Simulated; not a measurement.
# CH₇BOSi: one molecule under many settings

Aim: run CH₇BOSi under a spread of inputs, and see what each costs and gives.

Computed with an electronic-structure code, Gaussian basis. Level: the settings change from run to run.

## Step 1: The molecule

The structure was relaxed beforehand with PBE0-D4/def2-TZVP.

SMILES `OBC[SiH3]`, 11 atoms, charge 0, spin multiplicity 1.

Atoms are counted from 1 here; the program's logs count them from 0.

Bond lengths: O1–B2 1.358 Å, O1–H5 0.960 Å, B2–C3 1.552 Å, B2–H6 1.205 Å, C3–Si4 1.880 Å, C3–H7 1.095 Å, C3–H8 1.094 Å, Si4–H9 1.488 Å, Si4–H10 1.488 Å, Si4–H11 1.487 Å. Angles: B2–O1–H5 113.1°, O1–B2–C3 119.0°, O1–B2–H6 119.2°, C3–B2–H6 121.8°, B2–C3–Si4 110.9°, B2–C3–H7 111.3°, B2–C3–H8 112.1°, Si4–C3–H7 105.8°, Si4–C3–H8 107.2°, H7–C3–H8 109.2°, C3–Si4–H9 110.5°, C3–Si4–H10 110.6°, C3–Si4–H11 110.7°, H9–Si4–H10 108.2°, H9–Si4–H11 108.5°, H10–Si4–H11 108.3°.

## Step 2: CAM-B3LYP/aug-cc-pVDZ

Set apart from the defaults: multiplicity 3, coordinates scaled by 1.12, D3(BJ) dispersion.

Contents of in.yaml:

```yaml
crystal:
  periodic: [false, false, false]
  atoms:
    - {symbol: O, position_ang: [-0.378568, 2.352632, 0.629535]}
    - {symbol: B, position_ang: [-0.620104, 0.885880, 0.949879]}
    - {symbol: C, position_ang: [0.640304, -0.265755, 0.622966]}
    - {symbol: Si, position_ang: [0.335822, -1.205610, -1.236729]}
    - {symbol: H, position_ang: [-1.230724, 2.975091, 0.833033]}
    - {symbol: H, position_ang: [-1.819029, 0.507959, 1.441794]}
    - {symbol: H, position_ang: [0.647849, -1.166176, 1.455222]}
    - {symbol: H, position_ang: [1.747172, 0.259766, 0.586390]}
    - {symbol: H, position_ang: [1.509444, -2.356899, -1.506905]}
    - {symbol: H, position_ang: [-1.150722, -1.958088, -1.278141]}
    - {symbol: H, position_ang: [0.391691, -0.092527, -2.474083]}
basis:
  gaussian: {orbitals: aug-cc-pVDZ}
magnetization: {spin_polarized: true, initial_magnetization: 2}
hamiltonian: {xc: {name: CAM-B3LYP}, dispersion: d3bj}
```

Command:

```
dft run in.yaml --threads 2 --pin off --events-out ev --progress --plain --max-ram 4352MiB
```

Log:

```text
Functional definition: CAM-B3LYP
  name "CAM-B3LYP"
  cite "Yanai, Tew & Handy, Chem. Phys. Lett. 393, 51 (2004) doi:10.1016/j.cplett.2004.06.011"
  cite "Iikura, Tsuneda, Yanai & Hirao, J. Chem. Phys. 115, 3540 (2001) doi:10.1063/1.1383587"
  cite "Becke, Phys. Rev. A 38, 3098 (1988) doi:10.1103/PhysRevA.38.3098"
  cite "Lee, Yang & Parr, Phys. Rev. B 37, 785 (1988) doi:10.1103/PhysRevB.37.785"
  cite "Vosko, Wilk & Nusair, Can. J. Phys. 58, 1200 (1980) doi:10.1139/p80-159"
  parameter alpha = 0.19
  parameter beta = 0.46
  parameter omega = 0.33/bohr
  parameter ac = 0.81
  # Exact exchange under (alpha + beta erf(omega r))/r, Becke's under what is left of 1/r.
  exchange = (1 - alpha - beta)*b88_x + beta*b88_x_sr(omega) + alpha*exact_x + beta*exact_x_lr(omega)
  correlation = (1 - ac)*vwn5_c + ac*lyp_c
1395 factors; their error is unknown
744 factors; integrals over basis functions are off by at most 6.5e-6 eV
mean field evaluation 1: about -11732.3154 eV, gradient 4.5e1 eV
mean field evaluation 2: about -11689.1369 eV, gradient 9.5e1 eV
mean field evaluation 4: about -11742.9453 eV, gradient 6.5e0 eV
mean field evaluation 8: about -11743.9121 eV, gradient 9.2e-1 eV
mean field evaluation 16: about -11744.0141 eV, gradient 4.9e-2 eV
mean field evaluation 32: about -11744.0143 eV, gradient 8.0e-5 eV
mean field -11744.01434008 eV, -431.5845666193 hartree, gradient 2.3e-5 eV, S^2 2.008570; 4 other end points of the search recorded, 0 dependent functions left out
reference -11744.01453718 eV, -431.5845738625 hartree; 21, 19 occupied and 138, 140 virtual orbitals, 1395 factors
Total energy: -11744.17343220 eV, -431.5904131467 hartree
```

It took 21 s on 2 threads of Intel Xeon Platinum 8259CL at 2.50GHz, shared host; peak memory 0.7 GiB.

⟨S²⟩ 2.009.

## Step 3: B97M-V/6-31G*

This run has charge +1, multiplicity 2.

Contents of in.yaml:

```yaml
crystal:
  periodic: [false, false, false]
  atoms:
    - {symbol: O, position_ang: [-0.338007, 2.100564, 0.562085]}
    - {symbol: B, position_ang: [-0.553664, 0.790965, 0.848107]}
    - {symbol: C, position_ang: [0.571700, -0.237281, 0.556220]}
    - {symbol: Si, position_ang: [0.299841, -1.076437, -1.104222]}
    - {symbol: H, position_ang: [-1.098860, 2.656331, 0.743779]}
    - {symbol: H, position_ang: [-1.624133, 0.453535, 1.287316]}
    - {symbol: H, position_ang: [0.578437, -1.041228, 1.299305]}
    - {symbol: H, position_ang: [1.559975, 0.231934, 0.523562]}
    - {symbol: H, position_ang: [1.347718, -2.104374, -1.345451]}
    - {symbol: H, position_ang: [-1.027430, -1.748293, -1.141197]}
    - {symbol: H, position_ang: [0.349724, -0.082614, -2.209003]}
basis:
  gaussian: {orbitals: "6-31G*"}
total_charge: 1
magnetization: {spin_polarized: true, initial_magnetization: 1}
hamiltonian: {xc: {name: B97M-V}}
```

Same command.

Log, cut to the lines that bear on the results:

```text
Functional definition: B97M-V
  name "B97M-V"
  cite "Mardirossian & Head-Gordon, J. Chem. Phys. 142, 074111 (2015) doi:10.1063/1.4907719"
  cite "Becke, J. Chem. Phys. 107, 8554 (1997) doi:10.1063/1.475007"
  cite "Vydrov & Van Voorhis, J. Chem. Phys. 133, 244103 (2010) doi:10.1063/1.3521275"
  # Of w^i u^j: cxij and so on, Table III.
[...]
  gx(w, u) = cx00 + cx01*u + cx02*u^2 + (cx10 + cx11*u)*w
  gss(w, u) = css00 + css02*u^2 + css10*w + (css32*w^3 + css42*w^4)*u^2
  gos(w, u) = cos00 + cos01*u + cos03*u^3 + cos10*w + cos32*w^3*u^2
[...]
      + integral(e_c_pw_mod_opposite_spin*gos(b97_w_opposite, b97_u_opposite)) + vv10(b, c)
965 factors; their error is unknown
[...]
mean field -11739.98866792 eV, -431.4366258959 hartree, gradient 5.8e-6 eV, S^2 0.753005; 8 other end points of the search recorded, 0 dependent functions left out
reference -11739.98871394 eV, -431.4366275871 hartree; 20, 19 occupied and 58, 59 virtual orbitals, 965 factors
Total energy: -11739.98871394 eV, -431.4366275871 hartree
```

It took 17 s on 2 threads of Intel Xeon Platinum 8259CL at 2.50GHz, shared host; peak memory 0.34 GiB.

⟨S²⟩ 0.753.

## Step 4: LC-wPBE/cc-pVTZ

This run has a grid of angular degree 11.

Changes to in.yaml since step 3:

```diff
@@ -15,5 +15,4 @@
 basis:
-  gaussian: {orbitals: "6-31G*"}
-total_charge: 1
-magnetization: {spin_polarized: true, initial_magnetization: 1}
-hamiltonian: {xc: {name: B97M-V}}
+  gaussian: {orbitals: cc-pVTZ, final_grid: {core_spheres: 5, valence_spheres: 4, degree: 11}}
+hamiltonian: {xc: {name: LC-wPBE}}
+output: {forces: true}
```

Same command.

Log, cut to the lines that bear on the results:

```text
Functional definition: LC-wPBE
  name "LC-wPBE"
  cite "Vydrov & Scuseria, J. Chem. Phys. 125, 234109 (2006) doi:10.1063/1.2409292"
  cite "Heyd & Scuseria, J. Chem. Phys. 120, 7274 (2004) doi:10.1063/1.1668634"
  cite "Ernzerhof & Perdew, J. Chem. Phys. 109, 3313 (1998) doi:10.1063/1.476928"
  cite "Perdew, Burke & Ernzerhof, Phys. Rev. Lett. 77, 3865 (1996) doi:10.1103/PhysRevLett.77.3865"
  parent pbe
[...]
1238 factors; their error is unknown
425 factors; integrals over basis functions are off by at most 2.8e-5 eV
[...]
mean field -11750.43353376 eV, -431.8204676358 hartree, gradient 2.2e-5 eV, S^2 0.000000; 0 other end points of the search recorded, 0 dependent functions left out
[...]
reference -11750.43353377 eV, -431.8204676360 hartree; 20, 20 occupied and 202, 202 virtual orbitals, 1238 factors
Total energy: -11750.43353377 eV, -431.8204676360 hartree
[...]
Atom 1 at    -0.553664     0.790965     0.848107 Å, force    -0.041542     0.034330     0.069916 eV/Å
Atom 2 at     0.571700    -0.237281     0.556220 Å, force     0.061301    -0.184582    -0.091695 eV/Å
Atom 3 at     0.299841    -1.076437    -1.104222 Å, force     0.039753     0.083677     0.051775 eV/Å
Atom 4 at    -1.098860     2.656331     0.743779 Å, force     0.031950     0.014534    -0.007272 eV/Å
Atom 5 at    -1.624133     0.453535     1.287316 Å, force     0.066083     0.036432    -0.028930 eV/Å
Atom 6 at     0.578437    -1.041228     1.299305 Å, force     0.004039     0.089515    -0.046345 eV/Å
Atom 7 at     1.559975     0.231934     0.523562 Å, force    -0.078277    -0.014035     0.042842 eV/Å
Atom 8 at     1.347718    -2.104374    -1.345451 Å, force    -0.026250     0.024422     0.001330 eV/Å
Atom 9 at    -1.027430    -1.748293    -1.141197 Å, force     0.013370     0.001644     0.009452 eV/Å
Atom 10 at     0.349724    -0.082614    -2.209003 Å, force    -0.004992    -0.026844     0.015317 eV/Å
Dipole moment:    -0.148999     0.135854     0.181002 e Å
```

Wall time 3.4 s (2 threads of Intel Xeon Platinum 8259CL at 2.50GHz, shared host); peak memory 0.36 GiB.

Largest force 0.215 eV/Å, dipole 1.30 D.

## Step 5: PBE0/STO-3G

Options: atoms shaken by 0.08 Å, D3(BJ) dispersion.

Contents of in.yaml:

```yaml
crystal:
  periodic: [false, false, false]
  atoms:
    - {symbol: O, position_ang: [-0.392199, 2.103171, 0.527193]}
    - {symbol: B, position_ang: [-0.680610, 0.832710, 0.966519]}
    - {symbol: C, position_ang: [0.460492, -0.285778, 0.522616]}
    - {symbol: Si, position_ang: [0.237261, -1.155235, -1.099902]}
    - {symbol: H, position_ang: [-1.115864, 2.712246, 0.674112]}
    - {symbol: H, position_ang: [-1.470930, 0.493388, 1.384469]}
    - {symbol: H, position_ang: [0.475882, -1.016835, 1.208105]}
    - {symbol: H, position_ang: [1.565158, 0.151367, 0.421726]}
    - {symbol: H, position_ang: [1.275994, -2.211110, -1.159903]}
    - {symbol: H, position_ang: [-1.012309, -1.759100, -1.100014]}
    - {symbol: H, position_ang: [0.388507, -0.201812, -2.145274]}
basis:
  gaussian: {orbitals: STO-3G}
hamiltonian: {xc: {name: PBE0}, dispersion: d3bj}
```

Same command.

Log:

```text
Functional definition: PBE0
  name "PBE0"
  cite "Adamo & Barone, J. Chem. Phys. 110, 6158 (1999) doi:10.1063/1.478522"
  cite "Perdew, Burke & Ernzerhof, Phys. Rev. Lett. 77, 3865 (1996) doi:10.1103/PhysRevLett.77.3865"
  parent pbe
  parameter a = 0.25
  parameter kappa = 0.804
  parameter beta = 0.06672455060314922
  exchange = (1 - a)*pbe_x(kappa = kappa, mu = beta*pi^2/3) + a*exact_x
  correlation = pbe_c(beta = beta)
399 factors; integrals over basis functions are off by at most 8.5e-5 eV
mean field evaluation 1: about -11602.2820 eV, gradient 1.8e1 eV
mean field evaluation 2: about -11602.4757 eV, gradient 1.8e1 eV
mean field evaluation 4: about -11603.3402 eV, gradient 8.8e-1 eV
mean field evaluation 8: about -11603.3047 eV, gradient 4.5e-3 eV
mean field -11603.30474123 eV, -426.4135842376 hartree, gradient 7.1e-5 eV, S^2 0.000000; 0 other end points of the search recorded, 0 dependent functions left out
reference -11603.30475827 eV, -426.4135848639 hartree; 20, 20 occupied and 11, 11 virtual orbitals, 399 factors
Total energy: -11603.47979684 eV, -426.4200174127 hartree
```

It took 0.65 s on 2 threads of Intel Xeon Platinum 8259CL at 2.50GHz, shared host.

## Step 6: revPBE0/aug-pcseg-2

Set apart from the defaults: D3(BJ) dispersion, the search for lower states set to off.

Contents of in.yaml:

```yaml
crystal:
  periodic: [false, false, false]
  atoms:
    - {symbol: O, position_ang: [-0.338007, 2.100564, 0.562085]}
    - {symbol: B, position_ang: [-0.553664, 0.790965, 0.848107]}
    - {symbol: C, position_ang: [0.571700, -0.237281, 0.556220]}
    - {symbol: Si, position_ang: [0.299841, -1.076437, -1.104222]}
    - {symbol: H, position_ang: [-1.098860, 2.656331, 0.743779]}
    - {symbol: H, position_ang: [-1.624133, 0.453535, 1.287316]}
    - {symbol: H, position_ang: [0.578437, -1.041228, 1.299305]}
    - {symbol: H, position_ang: [1.559975, 0.231934, 0.523562]}
    - {symbol: H, position_ang: [1.347718, -2.104374, -1.345451]}
    - {symbol: H, position_ang: [-1.027430, -1.748293, -1.141197]}
    - {symbol: H, position_ang: [0.349724, -0.082614, -2.209003]}
basis:
  gaussian: {orbitals: aug-pcseg-2}
hamiltonian: {xc: {name: revPBE0}, dispersion: d3bj}
scf: {lower_state_search: off}
```

Launched as before.

Log, cut to the lines that bear on the results:

```text
Functional definition: revPBE0
  name "revPBE0"
  cite "Zhang & Yang, Phys. Rev. Lett. 80, 890 (1998) doi:10.1103/PhysRevLett.80.890"
  cite "Adamo & Barone, J. Chem. Phys. 110, 6158 (1999) doi:10.1063/1.478522"
  cite "Perdew, Burke & Ernzerhof, Phys. Rev. Lett. 77, 3865 (1996) doi:10.1103/PhysRevLett.77.3865"
[...]
1370 factors; their error is unknown
[...]
mean field -11752.28239393 eV, -431.8884119937 hartree, gradient 3.8e-6 eV, S^2 0.000000; 0 other end points of the search recorded, 0 dependent functions left out
reference -11752.28245814 eV, -431.8884143536 hartree; 20, 20 occupied and 329, 329 virtual orbitals, 1370 factors
Total energy: -11752.71929833 eV, -431.9044679342 hartree
Checks for a lower state left out: stability, starts, cluster_reference, orbital_swaps, neighbouring_geometries, increment
```

Run time: 6 s. Hardware: 2 threads of Intel Xeon Platinum 8259CL at 2.50GHz, shared host; peak memory 0.8 GiB.

## Step 7: r2SCAN/def2-SVP

This run has charge +1, multiplicity 2, density fitting with def2-universal-jkfit.

Changes to in.yaml since step 6:

```diff
@@ -15,4 +15,6 @@
 basis:
-  gaussian: {orbitals: aug-pcseg-2}
-hamiltonian: {xc: {name: revPBE0}, dispersion: d3bj}
-scf: {lower_state_search: off}
+  gaussian: {orbitals: def2-SVP, fitting: {mean_field: def2-universal-jkfit}}
+total_charge: 1
+magnetization: {spin_polarized: true, initial_magnetization: 1}
+hamiltonian: {xc: {name: r2SCAN}}
+output: {forces: true}
```

The command is unchanged.

Log, cut to the lines that bear on the results:

```text
Functional definition: r2SCAN
  name "r2SCAN"
  cite "Furness, Kaplan, Ning, Perdew & Sun, J. Phys. Chem. Lett. 11, 8208 (2020) doi:10.1021/acs.jpclett.0c02405"
  cite "Furness, Kaplan, Ning, Perdew & Sun, J. Phys. Chem. Lett. 11, 9248 (2020) doi:10.1021/acs.jpclett.0c03077"
  parent r2scan
[...]
481 factors; integrals over basis functions are off by at most 3.4e-1 eV
[...]
mean field -11734.78169279 eV, -431.2452730893 hartree, gradient 7.4e-6 eV, S^2 0.756259; 7 other end points of the search recorded, 0 dependent functions left out
[...]
reference -11734.78170447 eV, -431.2452735184 hartree; 20, 19 occupied and 75, 76 virtual orbitals, 481 factors
Total energy: -11734.78170447 eV, -431.2452735184 hartree
Atom 0 at    -0.338007     2.100564     0.562085 Å, force    -0.632663    -2.619361     0.326185 eV/Å
Atom 1 at    -0.553664     0.790965     0.848107 Å, force     0.900193     3.479992    -1.257520 eV/Å
Atom 2 at     0.571700    -0.237281     0.556220 Å, force     1.106801    -2.059103     0.132928 eV/Å
Atom 3 at     0.299841    -1.076437    -1.104222 Å, force    -1.557238     0.826985    -1.064771 eV/Å
Atom 4 at    -1.098860     2.656331     0.743779 Å, force    -0.299472     1.087399     0.198779 eV/Å
Atom 5 at    -1.624133     0.453535     1.287316 Å, force    -0.473793    -0.543456     0.399863 eV/Å
Atom 6 at     0.578437    -1.041228     1.299305 Å, force     0.043144    -0.223422     0.248370 eV/Å
Atom 7 at     1.559975     0.231934     0.523562 Å, force     0.139536     0.717093     0.459297 eV/Å
Atom 8 at     1.347718    -2.104374    -1.345451 Å, force     0.654972    -0.476608     0.429156 eV/Å
Atom 9 at    -1.027430    -1.748293    -1.141197 Å, force     0.042597    -0.230035     0.011739 eV/Å
Atom 10 at     0.349724    -0.082614    -2.209003 Å, force     0.075924     0.040515     0.115975 eV/Å
Dipole moment:    -0.227819     0.045844     0.337720 e Å
```

Wall time 8.5 s (2 threads of Intel Xeon Platinum 8259CL at 2.50GHz, shared host).

Largest force 3.808 eV/Å, ⟨S²⟩ 0.756.

## Step 8: B2PLYP/def2-mTZVPP

Options: density fitting with cc-pVTZ-jkfit, finite nuclei, a point charge of 1.00 e beside it.

Changes to in.yaml since step 7:

```diff
@@ -15,6 +15,3 @@
 basis:
-  gaussian: {orbitals: def2-SVP, fitting: {mean_field: def2-universal-jkfit}}
-total_charge: 1
-magnetization: {spin_polarized: true, initial_magnetization: 1}
-hamiltonian: {xc: {name: r2SCAN}}
-output: {forces: true}
+  gaussian: {orbitals: def2-mTZVPP, fitting: {mean_field: cc-pVTZ-jkfit}, nuclear_model: gaussian, point_charges: [{charge: 1.00, position_ang: [4.378, 0.200, -0.136]}]}
+hamiltonian: {xc: {name: B2PLYP}}
```

Same command.

Log, cut to the lines that bear on the results:

```text
Functional definition: B2PLYP
  name "B2PLYP"
  cite "Grimme, J. Chem. Phys. 124, 034108 (2006) doi:10.1063/1.2148954"
  cite "Becke, Phys. Rev. A 38, 3098 (1988) doi:10.1103/PhysRevA.38.3098"
  cite "Lee, Yang & Parr, Phys. Rev. B 37, 785 (1988) doi:10.1103/PhysRevB.37.785"
[...]
568 factors; integrals over basis functions are off by at most 2.4e-1 eV
[...]
mean field -11742.98178001 eV, -431.5466207363 hartree, gradient 7.0e-6 eV, S^2 0.000000; 0 other end points of the search recorded, 0 dependent functions left out
8 core orbitals not correlated: weight in the atoms' cores, before any rotation towards them, 1.000 or more for the frozen orbitals, at most 0.000 for the correlated occupied ones
reference -11742.98195369 eV, -431.5466271190 hartree; 12, 12 occupied and 104, 104 virtual orbitals, 568 factors
second order -18.45083851 eV of doubles, -0.00000000 eV of singles
Total energy: -11747.96368009 eV, -431.7297021874 hartree
```

Run time: 2.2 s. Hardware: 2 threads of Intel Xeon Platinum 8259CL at 2.50GHz, shared host.

## Step 9: wB97X/def2-mTZVPP

This run has charge +1, multiplicity 2, density fitting with def2-universal-jkfit.

Changes to in.yaml since step 8:

```diff
@@ -15,3 +15,5 @@
 basis:
-  gaussian: {orbitals: def2-mTZVPP, fitting: {mean_field: cc-pVTZ-jkfit}, nuclear_model: gaussian, point_charges: [{charge: 1.00, position_ang: [4.378, 0.200, -0.136]}]}
-hamiltonian: {xc: {name: B2PLYP}}
+  gaussian: {orbitals: def2-mTZVPP, fitting: {mean_field: def2-universal-jkfit}}
+total_charge: 1
+magnetization: {spin_polarized: true, initial_magnetization: 1}
+hamiltonian: {xc: {name: wB97X}}
```

Same command.

Log, cut to the lines that bear on the results:

```text
Functional definition: wB97X
  name "wB97X"
  cite "Chai & Head-Gordon, J. Chem. Phys. 128, 084106 (2008) doi:10.1063/1.2834918"
  cite "Becke, J. Chem. Phys. 107, 8554 (1997) doi:10.1063/1.475007"
[...]
  # The coefficients of nought are those of the uniform gas.
[...]
      + exact_x_lr(omega)
[...]
      + integral(e_c_pw_opposite_spin*poly(b97_u_opposite, 1, cos1, cos2, cos3, cos4))
481 factors; integrals over basis functions are off by at most 8.8e-1 eV
481 factors; integrals over basis functions are off by at most 6.9e-6 eV
[...]
mean field -11743.11532139 eV, -431.5515282915 hartree, gradient 3.3e-5 eV, S^2 0.758411; 6 other end points of the search recorded, 0 dependent functions left out
reference -11743.11528700 eV, -431.5515270277 hartree; 20, 19 occupied and 104, 105 virtual orbitals, 481 factors
Total energy: -11743.11528700 eV, -431.5515270277 hartree
```

It took 18 s on 2 threads of Intel Xeon Platinum 8259CL at 2.50GHz, shared host; peak memory 0.41 GiB.

⟨S²⟩ 0.758.

## Step 10: wPBEh/aug-pcseg-2

Options: atoms shaken by 0.15 Å, a grid of angular degree 23.

Contents of in.yaml:

```yaml
crystal:
  periodic: [false, false, false]
  atoms:
    - {symbol: O, position_ang: [-0.529091, 2.505779, 0.584950]}
    - {symbol: B, position_ang: [-0.371805, 0.597007, 0.989863]}
    - {symbol: C, position_ang: [0.789491, -0.227772, 0.528520]}
    - {symbol: Si, position_ang: [0.354480, -1.119909, -1.199761]}
    - {symbol: H, position_ang: [-1.048869, 2.510516, 0.757670]}
    - {symbol: H, position_ang: [-1.076290, 0.655960, 1.335672]}
    - {symbol: H, position_ang: [0.346126, -0.947979, 1.384790]}
    - {symbol: H, position_ang: [1.286986, 0.352785, 0.612465]}
    - {symbol: H, position_ang: [1.475746, -2.113617, -1.542669]}
    - {symbol: H, position_ang: [-1.204870, -2.137352, -0.914824]}
    - {symbol: H, position_ang: [0.250976, 0.011794, -2.133825]}
basis:
  gaussian: {orbitals: aug-pcseg-2, final_grid: {core_spheres: 8, valence_spheres: 7, degree: 23}}
hamiltonian: {xc: {name: wPBEh}}
```

The command is unchanged.

Log, cut to the lines that bear on the results:

```text
Functional definition: wPBEh
  name "wPBEh"
  cite "Heyd, Scuseria & Ernzerhof, J. Chem. Phys. 118, 8207 (2003) doi:10.1063/1.1564060"
  cite "Krukau, Vydrov, Izmaylov & Scuseria, J. Chem. Phys. 125, 224106 (2006) doi:10.1063/1.2404663"
  cite "Heyd & Scuseria, J. Chem. Phys. 120, 7274 (2004) doi:10.1063/1.1668634"
  cite "Ernzerhof & Perdew, J. Chem. Phys. 109, 3313 (1998) doi:10.1063/1.476928"
  cite "Perdew, Burke & Ernzerhof, Phys. Rev. Lett. 77, 3865 (1996) doi:10.1103/PhysRevLett.77.3865"
  parent pbe
[...]
1370 factors; their error is unknown
191 factors; integrals over basis functions are off by at most 3.0e-6 eV
[...]
mean field -11721.46412210 eV, -430.7558613934 hartree, gradient 2.3e-5 eV, S^2 0.000000; 0 other end points of the search recorded, 0 dependent functions left out
reference -11721.46419456 eV, -430.7558640562 hartree; 20, 20 occupied and 329, 329 virtual orbitals, 1370 factors
Total energy: -11721.46419456 eV, -430.7558640562 hartree
```

Wall time 8 s (2 threads of Intel Xeon Platinum 8259CL at 2.50GHz, shared host); peak memory 0.86 GiB.

## Step 11: The runs in one table

```csv
level,charge,multiplicity,geometry,functions,energy (eV),time
CAM-B3LYP/aug-cc-pVDZ,0,3,scaled,159,-11744.173,21 s
B97M-V/6-31G*,1,2,relaxed,78,-11739.989,17 s
LC-wPBE/cc-pVTZ,0,1,relaxed,222,-11750.434,3.4 s
PBE0/STO-3G,0,1,shaken,31,-11603.480,0.65 s
revPBE0/aug-pcseg-2,0,1,relaxed,349,-11752.719,6 s
r2SCAN/def2-SVP,1,2,relaxed,95,-11734.782,8.5 s
B2PLYP/def2-mTZVPP,0,1,"relaxed, point charge",124,-11747.964,2.2 s
wB97X/def2-mTZVPP,1,2,relaxed,124,-11743.115,18 s
wPBEh/aug-pcseg-2,0,1,shaken,349,-11721.464,8 s
```

## Step 12: Results

| quantity | value |
| --- | --- |
| runs | 9 |
| quickest | PBE0/STO-3G, 0.65 s |
| slowest | CAM-B3LYP/aug-cc-pVDZ, 21 s |
| spread of total energies, same state and geometry | 2.3 eV |

What this shows: Run time spans a factor of 32, from PBE0/STO-3G to CAM-B3LYP/aug-cc-pVDZ. Total energies of the same state differ by 2 eV between levels (basis, cores and relativity included), so only differences within one level mean anything. At the PBE0-D4/def2-TZVP geometry and in the same state, other levels leave forces up to 0.22 eV/Å (LC-wPBE/cc-pVTZ).
